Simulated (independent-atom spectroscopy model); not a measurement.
# TbAsRuO: spectra and optical constants from atomic data

What would one expect for TbAsRuO? Wanted: its core-loss edges, its electron mean free paths, its X-ray refractive index and its photoelectron survey.

Program: independent-atom spectroscopy model, version 2. Model: independent atoms, textbook formulas over atomic cross sections; no chemical shifts or fine structure; level and line energies, yields and scattering factors come from tables. All values are calculated, but those marked as tabulated.

**1. The sample**

| Property | Result |
| --- | --- |
| formula | TbAsRuO |
| density | 8.911 g/cm³ (from a measured cell) |
| molar mass | 350.92 g/mol |
| atoms per volume | 61.2 per nm³ |

```csv
element,atoms (%),mass (%)
Tb,25.0,45.3
As,25.0,21.4
Ru,25.0,28.8
O,25.0,4.6
```

**2. EELS edges**

Model: core-loss signal of a thin specimen = atoms x partial cross section (first Born, Dirac-Hartree-Slater continuum), each subshell from its own tabulated edge; single scattering, no white lines; K, p, d and f edges from 35 to 3200 eV, the lower partner alone where a pair is split widely.

Given to the script:

```json
{
  "elements": ["Tb", "As", "Ru", "O"],
  "counts": [1, 1, 1, 1],
  "density": 8.911,
  "beam_energy": 100,
  "collection_angle": 50,
  "window": 50
}
```

Units: density in g/cm³, beam_energy in keV, collection_angle in mrad, window in eV.

Values from the result record (blanks as "-"):

```text
status: converged
edge_element: ["As", "Ru", "As", "Tb", "Ru", "Tb", "Ru", "O", "Tb", "As", "Tb", "Ru"]
edge_name: ["M45", "N23", "M23", "N45", "M45", "N3", "M3", "K", "M5", "L3", "M3", "L3"]
edge_energy [eV]: [41.7, 43.2, 141.2, 150.5, 280.0, 284.1, 461.5, 532.0, 1241.1, 1323.6, 1611.0, 2838.0]
edge_cross_section [b]: [150240.0, 134770.0, 10605.0, 22641.0, 11532.0, 2768.1, 1699.6, 1614.3, 792.56, 412.34, 160.0, 57.454]
edge_signal [% of strongest]: [100.0, 89.706, 7.0591, 15.07, 7.6757, 1.8425, 1.1313, 1.0745, 0.52754, 0.27446, 0.1065, 0.038242]
```

Spectrum (EELS), without widths or background.

```
As M45 41.70       100 ################################
Ru N23 43.20      89.7 ################################
As M23 141.2      7.06 ######################
Tb N45 150.5      15.1 #########################
Ru M45 280.0      7.68 ######################
 Tb N3 284.1      1.84 #################
 Ru M3 461.5      1.13 ###############
   O K 532.0      1.07 ###############
  Tb M5 1241     0.528 ############
  As L3 1324     0.274 ##########
  Tb M3 1611     0.106 ######
  Ru L3 2838    0.0382 ###
```
(bars on a logarithmic scale, % of the strongest)

**3. Inelastic and elastic paths**

Model: electron mean free paths: inelastic by TPP-2M with the stated gap parameter, elastic and transport from Dirac partial-wave cross sections of free atoms, attenuation length as the inelastic path times 1 - 0.738 albedo.

Given to the script:

```json
{
  "elements": ["Tb", "As", "Ru", "O"],
  "counts": [1, 1, 1, 1],
  "density": 8.911,
  "electron_energy": [100.0, 1000.0, 2000.0, 2410.0, 3000.0, 5000.0, 7050.0, 10000.0],
  "valence_electrons": 28,
  "tpp_gap_parameter": 0.0
}
```

Units: density in g/cm³, electron_energy in eV, tpp_gap_parameter in eV.

Values from the result record (blanks as "-"):

```text
status: converged
inelastic [nm]: [0.46387, 1.6688, 2.8405, 3.2925, 3.9239, 5.9516, 7.9152, 10.615]
elastic [nm]: [0.24344, 0.81659, 1.1949, 1.3303, 1.5086, 2.048, 2.5462, 3.1757]
transport [nm]: [0.9197, 4.0858, 9.462, 12.138, 16.255, 33.403, 55.673, 93.562]
albedo: [0.33527, 0.28999, 0.23089, 0.21337, 0.19445, 0.15123, 0.12448, 0.1019]
attenuation_length [nm]: [0.3491, 1.3116, 2.3565, 2.774, 3.3608, 5.2874, 7.1881, 9.8172]
plasmon_energy [eV]: 24.285
```

| energy (eV) | inelastic (nm) | elastic (nm) | transport (nm) | 3 × attenuation length (nm) |
| --- | --- | --- | --- | --- |
| 100.0 | 0.464 | 0.243 | 0.920 | 1.05 |
| 1000 | 1.67 | 0.817 | 4.09 | 3.93 |
| 2000 | 2.84 | 1.19 | 9.46 | 7.07 |
| 2410 | 3.29 | 1.33 | 12.1 | 8.32 |
| 3000 | 3.92 | 1.51 | 16.3 | 10.1 |
| 5000 | 5.95 | 2.05 | 33.4 | 15.9 |
| 7050 | 7.92 | 2.55 | 55.7 | 21.6 |
| 10000 | 10.6 | 3.18 | 93.6 | 29.5 |

**4. Optical constants in the X-ray range**

Model: refractive index n = 1 - delta + i beta from Henke atomic scattering factors, independent atoms (rough under about 100 eV); 1/e length of the intensity, critical angle sqrt(2 delta) where beta is under 0.3 delta.

Given to the script:

```json
{
  "elements": ["Tb", "As", "Ru", "O"],
  "counts": [1, 1, 1, 1],
  "density": 8.911,
  "photon_energy": [91.84, 524.9, 738.0, 2290.0, 9251.7, 17479.3, 20700.0]
}
```

Units: density in g/cm³, photon_energy in eV.

Values from the result record (blanks as "-"):

```text
status: converged
delta: [0.05042, 0.0032952, 0.0019355, 0.00027012, 1.7768e-05, 5.1333e-06, 3.6385e-06]
beta: [0.026809, 0.0017778, 0.00075433, 7.1335e-05, 1.8538e-06, 2.4463e-07, 1.301e-07]
attenuation_length [um]: [0.040073, 0.10573, 0.17723, 0.60398, 5.7526, 23.074, 36.636]
critical_angle [deg]: ["-", "-", "-", 1.3317, 0.34155, 0.18358, 0.15456]
electron_density [1/A^3]: 2.2938
```

As a table, with the wavelength and the ratio β/δ:

| energy (eV) | λ (nm) | δ | β | β/δ | 1/e length (μm) |
| --- | --- | --- | --- | --- | --- |
| 91.840 | 13.50 | 0.0504 | 0.0268 | 0.53 | 0.0401 |
| 524.90 | 2.362 | 0.00330 | 0.00178 | 0.54 | 0.106 |
| 738.00 | 1.680 | 0.00194 | 7.54e-04 | 0.39 | 0.177 |
| 2290.0 | 0.5414 | 2.70e-04 | 7.13e-05 | 0.26 | 0.604 |
| 9251.7 | 0.1340 | 1.78e-05 | 1.85e-06 | 0.10 | 5.75 |
| 17479 | 0.07093 | 5.13e-06 | 2.45e-07 | 0.048 | 23.1 |
| 20700 | 0.05990 | 3.64e-06 | 1.30e-07 | 0.036 | 36.6 |

**5. Photoelectron survey**

Model: photoelectron survey: area = atoms x Dirac-Hartree-Slater cross section x dipole angular factor (unpolarised) x TPP-2M path with the stated gap; tabulated elemental binding energies, no chemical shifts, flat transmission; full shells over 14 eV, above 150 eV kinetic energy and 1 percent.

Given to the script:

```json
{
  "elements": ["Tb", "As", "Ru", "O"],
  "counts": [1, 1, 1, 1],
  "density": 8.911,
  "photon_energy": 5414.7,
  "source_analyser_angle": 54.7,
  "valence_electrons": 28,
  "tpp_gap_parameter": 0.0
}
```

Units: density in g/cm³, photon_energy in eV, source_analyser_angle in degrees, tpp_gap_parameter in eV.

Values from the result record (blanks as "-"):

```text
status: converged
peak_element: ["Tb", "Tb", "As", "Ru", "Tb", "Ru", "Ru", "As", "As", "Tb", "As", "Ru", "Tb", "Ru", "Tb", "Tb", "Ru", "Ru", "O", "Ru", "Tb", "Tb", "As", "As", "As", "Tb", "Tb", "Tb", "Ru", "Ru", "Ru"]
peak_orbital: ["5p3/2", "5p1/2", "3d", "4p3/2", "5s", "4p1/2", "4s", "3p3/2", "3p1/2", "4d", "3s", "3d5/2", "4p3/2", "3d3/2", "4p1/2", "4s", "3p3/2", "3p1/2", "1s", "3s", "3d5/2", "3d3/2", "2p3/2", "2p1/2", "2s", "3p3/2", "3p1/2", "3s", "2p3/2", "2p1/2", "2s"]
peak_binding [eV]: [22.6, 28.7, 41.7, 43.2, 45.6, 46.3, 75.0, 141.2, 146.2, 150.5, 204.7, 280.0, 284.1, 284.2, 322.4, 396.0, 461.5, 483.3, 532.0, 586.1, 1241.1, 1276.9, 1323.6, 1359.1, 1527.0, 1611.0, 1768.0, 1968.0, 2838.0, 2967.0, 3224.0]
peak_area [% of strongest]: [3.0101, 1.7584, 1.1085, 3.84, 2.0225, 2.1414, 3.2346, 6.4164, 3.4872, 25.31, 7.2141, 6.6177, 22.316, 4.6888, 12.399, 11.31, 23.765, 13.093, 4.6599, 16.325, 68.349, 49.576, 40.681, 21.922, 36.069, 81.678, 42.995, 32.788, 100.0, 53.305, 43.857]
```

With kinetic energies (work function left out):

| peak | binding (eV) | kinetic (eV) | area (%) |
| --- | --- | --- | --- |
| Tb 5p3/2 | 22.6 | 5392.1 | 3.01 |
| Tb 5p1/2 | 28.7 | 5386.0 | 1.76 |
| As 3d | 41.7 | 5373.0 | 1.11 |
| Ru 4p3/2 | 43.2 | 5371.5 | 3.84 |
| Tb 5s | 45.6 | 5369.1 | 2.02 |
| Ru 4p1/2 | 46.3 | 5368.4 | 2.14 |
| Ru 4s | 75.0 | 5339.7 | 3.23 |
| As 3p3/2 | 141.2 | 5273.5 | 6.42 |
| As 3p1/2 | 146.2 | 5268.5 | 3.49 |
| Tb 4d | 150.5 | 5264.2 | 25.3 |
| As 3s | 204.7 | 5210.0 | 7.21 |
| Ru 3d5/2 | 280.0 | 5134.7 | 6.62 |
| Tb 4p3/2 | 284.1 | 5130.6 | 22.3 |
| Ru 3d3/2 | 284.2 | 5130.5 | 4.69 |
| Tb 4p1/2 | 322.4 | 5092.3 | 12.4 |
| Tb 4s | 396.0 | 5018.7 | 11.3 |
| Ru 3p3/2 | 461.5 | 4953.2 | 23.8 |
| Ru 3p1/2 | 483.3 | 4931.4 | 13.1 |
| O 1s | 532.0 | 4882.7 | 4.66 |
| Ru 3s | 586.1 | 4828.6 | 16.3 |
| Tb 3d5/2 | 1241.1 | 4173.6 | 68.3 |
| Tb 3d3/2 | 1276.9 | 4137.8 | 49.6 |
| As 2p3/2 | 1323.6 | 4091.1 | 40.7 |
| As 2p1/2 | 1359.1 | 4055.6 | 21.9 |
| As 2s | 1527.0 | 3887.7 | 36.1 |
| Tb 3p3/2 | 1611.0 | 3803.7 | 81.7 |
| Tb 3p1/2 | 1768.0 | 3646.7 | 43.0 |
| Tb 3s | 1968.0 | 3446.7 | 32.8 |
| Ru 2p3/2 | 2838.0 | 2576.7 | 100 |
| Ru 2p1/2 | 2967.0 | 2447.7 | 53.3 |
| Ru 2s | 3224.0 | 2190.7 | 43.9 |

Spectrum (XPS), without widths or background.

```
Tb 5p3/2 22.60      3.01 #
Tb 5p1/2 28.70      1.76 #
   As 3d 41.70      1.11 
Ru 4p3/2 43.20      3.84 #
   Tb 5s 45.60      2.02 #
Ru 4p1/2 46.30      2.14 #
   Ru 4s 75.00      3.23 #
As 3p3/2 141.2      6.42 ##
As 3p1/2 146.2      3.49 #
   Tb 4d 150.5      25.3 ########
   As 3s 204.7      7.21 ##
Ru 3d5/2 280.0      6.62 ##
Tb 4p3/2 284.1      22.3 #######
Ru 3d3/2 284.2      4.69 ##
Tb 4p1/2 322.4      12.4 ####
   Tb 4s 396.0      11.3 ####
Ru 3p3/2 461.5      23.8 ########
Ru 3p1/2 483.3      13.1 ####
    O 1s 532.0      4.66 #
   Ru 3s 586.1      16.3 #####
 Tb 3d5/2 1241      68.3 ######################
 Tb 3d3/2 1277      49.6 ################
 As 2p3/2 1324      40.7 #############
 As 2p1/2 1359      21.9 #######
    As 2s 1527      36.1 ############
 Tb 3p3/2 1611      81.7 ##########################
 Tb 3p1/2 1768      43.0 ##############
    Tb 3s 1968      32.8 ##########
 Ru 2p3/2 2838       100 ################################
 Ru 2p1/2 2967      53.3 #################
    Ru 2s 3224      43.9 ##############
```
(% of the strongest)

**6. Summary of results**

| quantity | value |
| --- | --- |
| strongest loss edge | As M45, 41.70 eV |
| inelastic path at 1000 eV | 1.67 nm |
| attenuation length there | 1.31 nm |
| free-electron plasmon energy | 24.3 eV |
| δ, β at 20700 eV | 3.64e-06, 1.30e-07 |
| 1/e length at 20700 eV | 36.6 μm |
| critical angle there | 0.155° |
| strongest photoelectron peak | Ru 2p3/2, 2838 eV |

The strongest feature of the loss spectrum is As M45 at 41.70 eV. With 25 % of the atoms, As carries 48 % of the listed signal. Ru N23 follows closely at 90 %. As M45 and Ru N23 lie only 1.5 eV apart and may overlap, as may others. Three attenuation lengths at 1000 eV make 3.9 nm, the depth that gives 95 % of the signal at normal exit. Above that the inelastic path grows about as energy to the power 0.80. With the gap parameter at zero the paths are too short if the compound is an insulator. The 1/e length at 20700 eV is 910 times that at 91.84 eV. In the survey the strongest is Ru 2p3/2 at 2838 eV; Tb gives 47 % of the summed signal with 25 % of the atoms. Tb 3p3/2 follows closely at 82 %. Tb 4p3/2 and Ru 3d3/2 lie only 0.10 eV apart and may overlap, as may others. The 2s peaks of N, O and F are left out. At this photon energy non-dipole terms, left out here, change the areas. Bonding is absent from the model, so shifts and fine structure near edges are missing.
